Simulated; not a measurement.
# SiO2: a relaxation, part 3 of 3

The task: find the equilibrium cell of SiO2.

DFT PBEsol, scalar-relativistic, plane waves, PAW. Earlier steps stand in the parts before.

**4. A run with other settings**

input.yaml

```yaml
crystal:
  lattice:
    - [3.9972591552, 2.3078186492, 2.6207600052]
    - [-3.9972591552, 2.3078186492, 2.6207600052]
    - [0.0, -4.6156372985, 2.6207600052]
  atoms:
    - { symbol: Si, position: [0.7148240461, 0.2851759539, 0.5] }
    - { symbol: Si, position: [0.5, 0.7148240461, 0.2851759539] }
    - { symbol: Si, position: [0.2851759539, 0.5, 0.7148240461] }
    - { symbol: O, position: [0.3089712515, 0.6910287485, 0.5] }
    - { symbol: O, position: [0.5, 0.3089712515, 0.6910287485] }
    - { symbol: O, position: [0.6910287485, 0.5, 0.3089712515] }
    - { symbol: O, position: [0.0, 0.3336112381, 0.6663887619] }
    - { symbol: O, position: [0.6663887619, 0.0, 0.3336112381] }
    - { symbol: O, position: [0.3336112381, 0.6663887619, 0.0] }
basis:
  ecutwfc: 420
  xc_grid: 1
kpoints:
  mp_grid: { grid: [6, 6, 6] }
hamiltonian:
  xc: pbesol
scf:
  occupations: { method: gaussian, width: 0.02 }
  initial_density: { chi_scale: 0.3 }
output:
  forces: true
  eigenvalues: true
  stress: true
total_charge: 1
```

Launch:

```console
> dft run input.yaml --threads 2 --pin off --max-ram 5120MiB --backend cpu --events-out ev --progress --plain --runs-dir out
```

Output, cut to the lines that bear on the results:

```text
Warning: RAYON_NUM_THREADS=2 ignored (pool sized by the plan → 2); use --threads N
[...]
Pseudopotentials: kind: paw
Pseudopotential: Si, paw, valence charge 4, recommended cutoff 420 eV (normal), Si.paw
Pseudopotential: O, paw, valence charge 6, recommended cutoff 420 eV (normal), O.paw
Functional definition: PBEsol
[...]
Crystal: 9 atoms, lattice volume = 145.058 Å³
Basis set: ecut = 420 eV, 2829 PW (Γ)
[...]
  atom   5  O      0.11623155    -0.20131895    -0.00000000
  atom   6  O      0.11623155     0.20131895     0.00000000
  atom   7  O      0.01811970    -0.03138423    -0.00000000
  atom   8  O      0.01811970     0.03138423     0.00000000
[...]
--- Stress (GPa, compression-positive) ---
        2.223153       0.000000      -0.000000
        0.000000       2.223153      -0.000000
       -0.000000      -0.000000       3.008772
  P = ⅓ Tr σ = 2.4850 GPa (24.850 kbar)
--- Band table (eV; the first three rows and the last of 32) ---
[...]
```

It took 6.4 s on 2 threads of Intel Xeon at 2.60GHz (Ice Lake), shared host; peak memory 0.42 GiB.

**5. Checking the result**

This run ends as converged. That alone doesn't make the input a sound one.

The suspect setting: total_charge is 1. With this charge the calculation describes a differently charged system.

To undo it: delete total_charge (the default then holds).

```tsv
run	ending	energy change	pressure (GPa)	gap (eV)	force (eV/Å)	cycles	time
step 3	converged	-	0.0	5.65	0.00	-	39 s
altered	converged	not comparable	2.5	0.00	0.23	9	6.4 s
```

A change of charge puts the total energy on another scale; the pressure goes from 0.0 to 2.5 GPa, the Fermi level moves into a band, so no gap parts filled from empty levels (it was 5.65 eV) and the largest force goes from 0.00 to 0.23 eV/Å. The numerical grids changed too.

**6. Outcome**

This closing draws on all 3 parts. Changes of volume or cell count from the first structure of part 1.

```
                                                                  quantity                                                                       value
                                               relaxed cell (conventional)  a = 7.995 Å, b = 7.995 Å, c = 7.862 Å, α = 90.00°, β = 90.00°, γ = 120.00°
                                                      space group (0.01 Å)                                                               R32 (No. 155)
                                                                    volume                                                               16.12 Å³/atom
   formation energy (elements from runs with the same settings, not shown)                                                               -2.83 eV/atom
                                                           gap on the mesh                                                                     5.65 eV
step 4, run with xc_grid 1, chi_scale 0.3, total_charge 1 (against step 3)                                 converged, 9 SCF cycles; not a sound result
```

The relaxed volume is 1.3 % larger than at the start.

The gaps are Kohn-Sham values of a semilocal functional, not quasiparticle or optical gaps. Such gaps usually fall short of the measured ones. In a charged cell the pressure and stress hold a term of the neutralising background, so they aren't those of the solid.
